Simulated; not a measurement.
# C3H7ClOSi: single points with varied inputs

How do the results and run time of C3H7ClOSi respond when the settings are drawn wide?

Computed with an electronic-structure code, Gaussian basis. Level: the settings change from run to run.

## Step 1: The molecule

An earlier PBE0-D4 in a triple-zeta def2 set relaxation fixed the geometry.

13 atoms, charge 0, spin multiplicity 1.

Atoms are counted from 1 here; the program's logs count them from 0.

Bond lengths: C1–C2 1.512 Å, C1–H7 1.092 Å, C1–H8 1.092 Å, C1–H9 1.091 Å, C2–C3 1.513 Å, C2–O4 1.431 Å, C2–H10 1.095 Å, C3–H11 1.092 Å, C3–H12 1.093 Å, C3–H13 1.092 Å, O4–Si5 1.622 Å, Si5–Cl6 2.120 Å. Angles: C2–C1–H7 110.5°, C2–C1–H8 110.2°, C2–C1–H9 110.8°, H7–C1–H8 108.5°, H7–C1–H9 108.5°, H8–C1–H9 108.4°, C1–C2–C3 113.0°, C1–C2–O4 108.0°, C1–C2–H10 109.8°, C3–C2–O4 108.8°, C3–C2–H10 109.3°, O4–C2–H10 107.9°, C2–C3–H11 110.2°, C2–C3–H12 110.4°, C2–C3–H13 110.7°, H11–C3–H12 108.5°, H11–C3–H13 108.2°, H12–C3–H13 108.7° and more.

## Step 2: r2SCANh/cc-pVTZ-DK

Options: unrestricted orbitals, finite nuclei, D3(BJ) dispersion, high accuracy.

Contents of in.yaml:

```yaml
crystal:
  periodic: [false, false, false]
  atoms:
    - {symbol: C, position_ang: [-0.081954, -1.252838, 0.954555]}
    - {symbol: C, position_ang: [0.113051, 0.010146, 0.147128]}
    - {symbol: C, position_ang: [0.195553, -0.247331, -1.341299]}
    - {symbol: O, position_ang: [-0.998349, 0.873892, 0.404038]}
    - {symbol: Si, position_ang: [-1.227060, 2.465064, 0.621079]}
    - {symbol: Cl, position_ang: [0.730697, 3.255518, 0.430027]}
    - {symbol: H, position_ang: [-0.996826, -1.764811, 0.647508]}
    - {symbol: H, position_ang: [0.761874, -1.929841, 0.804411]}
    - {symbol: H, position_ang: [-0.154444, -1.024542, 2.019258]}
    - {symbol: H, position_ang: [1.022404, 0.523744, 0.475801]}
    - {symbol: H, position_ang: [1.029464, -0.917113, -1.562426]}
    - {symbol: H, position_ang: [-0.726575, -0.711714, -1.698656]}
    - {symbol: H, position_ang: [0.352464, 0.685126, -1.886725]}
basis:
  gaussian: {orbitals: cc-pVTZ-DK, nuclear_model: gaussian}
magnetization: {spin_polarized: true, initial_magnetization: 0}
hamiltonian: {xc: {name: r2SCANh}, dispersion: d3bj}
accuracy: high
output: {forces: true}
```

On the command line:

```console
dft run in.yaml --threads 4 --pin off --events-out ev --progress --plain --max-ram 11315MiB
```

The program printed:

```text
Warning: the engine holds no damping parameters fitted to this dispersion correction and functional, so the run takes those fitted to r2scanh beside the three-body term, which d3bj leaves out (hamiltonian.dispersion, under Limitations)
Functional definition: r2SCANh
  name "r2SCANh"
  cite "Bursch, Neugebauer, Ehlert & Grimme, J. Chem. Phys. 156, 134105 (2022) doi:10.1063/5.0086040"
  cite "Furness, Kaplan, Ning, Perdew & Sun, J. Phys. Chem. Lett. 11, 8208 (2020) doi:10.1021/acs.jpclett.0c02405"
  cite "Furness, Kaplan, Ning, Perdew & Sun, J. Phys. Chem. Lett. 11, 9248 (2020) doi:10.1021/acs.jpclett.0c03077"
  parent r2scan
  parameter a = 0.1
  parameter k0 = 0.174
  parameter k1 = 0.065
  parameter a1 = 4.9479
  exchange = (1 - a)*r2scan_x(k0 = k0, k1 = k1, a1 = a1) + a*exact_x
  correlation = r2scan_c
5151 factors; integrals over basis functions are off by at most 6.5e-9 eV
mean field evaluation 1: about -25718.8082 eV, gradient 5.1e1 eV
mean field evaluation 2: about -25682.8347 eV, gradient 1.0e2 eV
mean field evaluation 4: about -25729.8494 eV, gradient 5.2e0 eV
mean field evaluation 8: about -25730.0462 eV, gradient 7.4e-1 eV
mean field evaluation 16: about -25730.0487 eV, gradient 2.5e-4 eV
mean field -25730.04872884 eV, -945.5618503315 hartree, gradient 5.8e-8 eV, S^2 0.000000; 1 other end points of the search recorded, 0 dependent functions left out
the calculation of the forces begins
reference -25730.04873176 eV, -945.5618504388 hartree; 32, 32 occupied and 254, 254 virtual orbitals, 5151 factors
Total energy: -25730.15346823 eV, -945.5656994331 hartree
Relativity: scalar
Atom 0 at    -0.081954    -1.252838     0.954555 Å, force    -0.029158    -0.103623     0.066568 eV/Å
Atom 1 at     0.113051     0.010146     0.147128 Å, force     0.276801    -0.071451     0.010035 eV/Å
Atom 2 at     0.195553    -0.247331    -1.341299 Å, force    -0.006803    -0.018499    -0.123432 eV/Å
Atom 3 at    -0.998349     0.873892     0.404038 Å, force    -0.130653    -0.080887    -0.000284 eV/Å
Atom 4 at    -1.227060     2.465064     0.621079 Å, force    -0.164289     0.140925     0.038340 eV/Å
Atom 5 at     0.730697     3.255518     0.430027 Å, force     0.129263     0.053258    -0.014921 eV/Å
Atom 6 at    -0.996826    -1.764811     0.647508 Å, force     0.071299     0.048439     0.018775 eV/Å
Atom 7 at     0.761874    -1.929841     0.804411 Å, force    -0.068615     0.059744     0.007626 eV/Å
Atom 8 at    -0.154444    -1.024542     2.019258 Å, force     0.003982    -0.014822    -0.090156 eV/Å
Atom 9 at     1.022404     0.523744     0.475801 Å, force    -0.067517    -0.034312    -0.021625 eV/Å
Atom 10 at     1.029464    -0.917113    -1.562426 Å, force    -0.067494     0.053483     0.024166 eV/Å
Atom 11 at    -0.726575    -0.711714    -1.698656 Å, force     0.069679     0.037851     0.036802 eV/Å
Atom 12 at     0.352464     0.685126    -1.886725 Å, force    -0.016495    -0.070106     0.048107 eV/Å
Dipole moment:     0.050084    -0.442785    -0.069164 e Å
```

Wall time 60 s (4 threads of Arm Neoverse V2, shared host); peak memory 3.4 GiB.

Largest force 0.286 eV/Å, dipole 2.17 D, ⟨S²⟩ 0.000.

## Step 3: B3LYP/ANO-RCC-VTZP

Options: charge -1, multiplicity 2, D4 dispersion.

Changes to in.yaml since step 2:

```diff
@@ -17,6 +17,5 @@
 basis:
-  gaussian: {orbitals: cc-pVTZ-DK, nuclear_model: gaussian}
-magnetization: {spin_polarized: true, initial_magnetization: 0}
-hamiltonian: {xc: {name: r2SCANh}, dispersion: d3bj}
-accuracy: high
-output: {forces: true}
+  gaussian: {orbitals: ANO-RCC-VTZP}
+total_charge: -1
+magnetization: {spin_polarized: true, initial_magnetization: 1}
+hamiltonian: {xc: {name: B3LYP}, dispersion: d4}
```

The command is unchanged.

The program printed:

```text
Functional definition: B3LYP
  name "B3LYP"
  cite "Stephens, Devlin, Chabalowski & Frisch, J. Phys. Chem. 98, 11623 (1994) doi:10.1021/j100096a001"
  cite "Becke, Phys. Rev. A 38, 3098 (1988) doi:10.1103/PhysRevA.38.3098"
  cite "Lee, Yang & Parr, Phys. Rev. B 37, 785 (1988) doi:10.1103/PhysRevB.37.785"
  cite "Vosko, Wilk & Nusair, Can. J. Phys. 58, 1200 (1980) doi:10.1139/p80-159"
  parameter a0 = 0.2
  parameter ax = 0.72
  parameter ac = 0.81
  exchange = (1 - a0 - ax)*slater_x + ax*b88_x + a0*exact_x
  correlation = (1 - ac)*vwn_rpa_c + ac*lyp_c
1951 factors; their error is unknown
mean field evaluation 1: about -25730.4455 eV, gradient 3.8e1 eV
mean field evaluation 2: about -25721.1753 eV, gradient 5.7e1 eV
mean field evaluation 4: about -25736.7177 eV, gradient 3.0e0 eV
mean field evaluation 8: about -25736.7903 eV, gradient 1.4e-1 eV
mean field evaluation 16: about -25736.8655 eV, gradient 5.9e-3 eV
mean field evaluation 32: about -25736.8655 eV, gradient 1.1e-5 eV
mean field evaluation 64: about -25735.8470 eV, gradient 2.1e0 eV
mean field -25736.86554307 eV, -945.8123636338 hartree, gradient 8.7e-6 eV, S^2 0.756416; 10 other end points of the search recorded, 0 dependent functions left out
reference -25736.86585754 eV, -945.8123751902 hartree; 33, 32 occupied and 253, 254 virtual orbitals, 1951 factors
Total energy: -25737.46205716 eV, -945.8342851222 hartree
Relativity: scalar
```

Run time: 55 s. Hardware: 4 threads of Arm Neoverse V2, shared host; peak memory 2.1 GiB.

⟨S²⟩ 0.756.

## Step 4: BHLYP/def2-TZVP

Options: the search for lower states set to off.

Changes to in.yaml since step 3:

```diff
@@ -17,5 +17,5 @@
 basis:
-  gaussian: {orbitals: ANO-RCC-VTZP}
-total_charge: -1
-magnetization: {spin_polarized: true, initial_magnetization: 1}
-hamiltonian: {xc: {name: B3LYP}, dispersion: d4}
+  gaussian: {orbitals: def2-TZVP}
+hamiltonian: {xc: {name: BHLYP}}
+scf: {lower_state_search: off}
+output: {forces: true}
```

Launched as before.

The program printed:

```text
Functional definition: BHLYP
  name "BHLYP"
  cite "Becke, J. Chem. Phys. 98, 1372 (1993) doi:10.1063/1.464304"
  cite "Becke, Phys. Rev. A 38, 3098 (1988) doi:10.1103/PhysRevA.38.3098"
  cite "Lee, Yang & Parr, Phys. Rev. B 37, 785 (1988) doi:10.1103/PhysRevB.37.785"
  parameter a = 0.5
  exchange = (1 - a)*b88_x + a*exact_x
  correlation = lyp_c
these checks for a lower state are left out or cut short: stability, starts, cluster_reference, orbital_swaps, neighbouring_geometries, increment
1715 factors; their error is unknown
mean field evaluation 1: about -25666.0328 eV, gradient 6.1e1 eV
mean field evaluation 2: about -25662.6560 eV, gradient 7.5e1 eV
mean field evaluation 4: about -25673.9663 eV, gradient 3.0e0 eV
mean field evaluation 8: about -25673.9879 eV, gradient 5.2e-2 eV
mean field evaluation 16: about -25674.1425 eV, gradient 1.2e-4 eV
mean field -25674.14248744 eV, -943.5073338546 hartree, gradient 7.4e-6 eV, S^2 0.000000; 0 other end points of the search recorded, 0 dependent functions left out
the calculation of the forces begins
reference -25674.14269021 eV, -943.5073413062 hartree; 32, 32 occupied and 208, 208 virtual orbitals, 1715 factors
Total energy: -25674.14269021 eV, -943.5073413062 hartree
Atom 0 at    -0.081954    -1.252838     0.954555 Å, force    -0.022188    -0.168419     0.100835 eV/Å
Atom 1 at     0.113051     0.010146     0.147128 Å, force     0.129097     0.141383     0.081173 eV/Å
Atom 2 at     0.195553    -0.247331    -1.341299 Å, force     0.016184    -0.046868    -0.191589 eV/Å
Atom 3 at    -0.998349     0.873892     0.404038 Å, force     0.131562     0.377791     0.031742 eV/Å
Atom 4 at    -1.227060     2.465064     0.621079 Å, force     0.023041    -0.417412    -0.047529 eV/Å
Atom 5 at     0.730697     3.255518     0.430027 Å, force    -0.009627     0.017950     0.004725 eV/Å
Atom 6 at    -0.996826    -1.764811     0.647508 Å, force     0.234990     0.131481     0.086208 eV/Å
Atom 7 at     0.761874    -1.929841     0.804411 Å, force    -0.212722     0.166720     0.041646 eV/Å
Atom 8 at    -0.154444    -1.024542     2.019258 Å, force     0.016127    -0.060201    -0.275194 eV/Å
Atom 9 at     1.022404     0.523744     0.475801 Å, force    -0.294733    -0.185350    -0.101476 eV/Å
Atom 10 at     1.029464    -0.917113    -1.562426 Å, force    -0.208343     0.170729     0.048042 eV/Å
Atom 11 at    -0.726575    -0.711714    -1.698656 Å, force     0.238436     0.122378     0.086524 eV/Å
Atom 12 at     0.352464     0.685126    -1.886725 Å, force    -0.041823    -0.250182     0.134893 eV/Å
Dipole moment:     0.022969    -0.408626    -0.057943 e Å
Checks for a lower state left out: stability, starts, cluster_reference, orbital_swaps, neighbouring_geometries, increment
```

Wall time 4 s (4 threads of Arm Neoverse V2, shared host); peak memory 0.76 GiB.

Largest force 0.421 eV/Å, dipole 1.99 D.

## Step 5: BHLYP/cc-pVDZ

Changes to in.yaml since step 4:

```diff
@@ -17,5 +17,3 @@
 basis:
-  gaussian: {orbitals: def2-TZVP}
+  gaussian: {orbitals: cc-pVDZ}
 hamiltonian: {xc: {name: BHLYP}}
-scf: {lower_state_search: off}
-output: {forces: true}
```

Same command.

The program printed:

```text
Functional definition: BHLYP
  name "BHLYP"
  cite "Becke, J. Chem. Phys. 98, 1372 (1993) doi:10.1063/1.464304"
  cite "Becke, Phys. Rev. A 38, 3098 (1988) doi:10.1103/PhysRevA.38.3098"
  cite "Lee, Yang & Parr, Phys. Rev. B 37, 785 (1988) doi:10.1103/PhysRevB.37.785"
  parameter a = 0.5
  exchange = (1 - a)*b88_x + a*exact_x
  correlation = lyp_c
1201 factors; integrals over basis functions are off by at most 1.2e-3 eV
mean field evaluation 1: about -25665.0754 eV, gradient 5.1e1 eV
mean field evaluation 2: about -25663.3516 eV, gradient 6.1e1 eV
mean field evaluation 4: about -25670.9120 eV, gradient 2.1e0 eV
mean field evaluation 8: about -25671.5312 eV, gradient 2.5e-1 eV
mean field evaluation 16: about -25671.5315 eV, gradient 6.1e-5 eV
mean field -25671.53152091 eV, -943.4113826043 hartree, gradient 6.2e-5 eV, S^2 0.000000; 0 other end points of the search recorded, 0 dependent functions left out
reference -25671.53169956 eV, -943.4113891698 hartree; 32, 32 occupied and 95, 95 virtual orbitals, 1201 factors
Total energy: -25671.53169956 eV, -943.4113891698 hartree
```

Wall time 1.8 s (4 threads of Arm Neoverse V2, shared host); peak memory 0.29 GiB.

## Step 6: wB97X-V/aug-pcseg-2

Options: atoms shaken by 0.08 Å, relativity set to scalar.

Contents of in.yaml:

```yaml
crystal:
  periodic: [false, false, false]
  atoms:
    - {symbol: C, position_ang: [-0.085495, -1.394385, 1.074880]}
    - {symbol: C, position_ang: [0.039674, -0.010944, 0.038187]}
    - {symbol: C, position_ang: [0.148649, -0.245154, -1.224170]}
    - {symbol: O, position_ang: [-1.116504, 0.914692, 0.389179]}
    - {symbol: Si, position_ang: [-1.228246, 2.581531, 0.603280]}
    - {symbol: Cl, position_ang: [0.698167, 3.161625, 0.493426]}
    - {symbol: H, position_ang: [-1.037684, -1.760697, 0.731722]}
    - {symbol: H, position_ang: [0.838913, -1.898289, 0.878357]}
    - {symbol: H, position_ang: [-0.157199, -1.033926, 1.857848]}
    - {symbol: H, position_ang: [1.066409, 0.433995, 0.589920]}
    - {symbol: H, position_ang: [1.166827, -1.000022, -1.630939]}
    - {symbol: H, position_ang: [-0.646475, -0.631276, -1.625664]}
    - {symbol: H, position_ang: [0.268859, 0.687737, -1.914121]}
basis:
  gaussian: {orbitals: aug-pcseg-2}
hamiltonian: {xc: {name: wB97X-V}, pseudopotentials: {relativity: scalar}}
```

The command is unchanged.

The program printed:

```text
Functional definition: wB97X-V
  name "wB97X-V"
  cite "Mardirossian & Head-Gordon, Phys. Chem. Chem. Phys. 16, 9904 (2014) doi:10.1039/C3CP54374A"
  cite "Becke, J. Chem. Phys. 107, 8554 (1997) doi:10.1063/1.475007"
  cite "Vydrov & Van Voorhis, J. Chem. Phys. 133, 244103 (2010) doi:10.1063/1.3521275"
  parameter omega = 0.3/bohr
  parameter cx = 0.167
  parameter cx1 = 0.603
  parameter cx2 = 1.194
  parameter css0 = 0.556
  parameter css1 = -0.257
  parameter cos0 = 1.219
  parameter cos1 = -1.850
  parameter b = 6.0
  parameter c = 0.01
  exchange = spin_sum(e_x_unif_sr(omega)*poly(b97_u_x, 1 - cx, cx1, cx2)) + cx*exact_x_sr(omega) + exact_x_lr(omega)
  correlation = spin_sum(e_c_pw_same_spin*poly(b97_u_same, css0, css1))
      + integral(e_c_pw_opposite_spin*poly(b97_u_opposite, cos0, cos1)) + vv10(b, c)
1906 factors; their error is unknown
782 factors; integrals over basis functions are off by at most 3.3e-5 eV
mean field evaluation 1: about -25710.6568 eV, gradient 6.5e1 eV
mean field evaluation 2: about -25709.4393 eV, gradient 7.4e1 eV
mean field evaluation 4: about -25720.0015 eV, gradient 3.0e0 eV
mean field evaluation 8: about -25720.0340 eV, gradient 9.7e-2 eV
mean field evaluation 16: about -25720.0751 eV, gradient 1.3e-4 eV
mean field -25720.07511283 eV, -945.1953267033 hartree, gradient 3.4e-5 eV, S^2 0.000000; 0 other end points of the search recorded, 0 dependent functions left out
reference -25720.07510923 eV, -945.1953265710 hartree; 32, 32 occupied and 413, 413 virtual orbitals, 1906 factors
Total energy: -25720.07510923 eV, -945.1953265710 hartree
Relativity: scalar
```

It took 27 s on 4 threads of Arm Neoverse V2, shared host; peak memory 2.3 GiB.

[end of part 1 of 2]
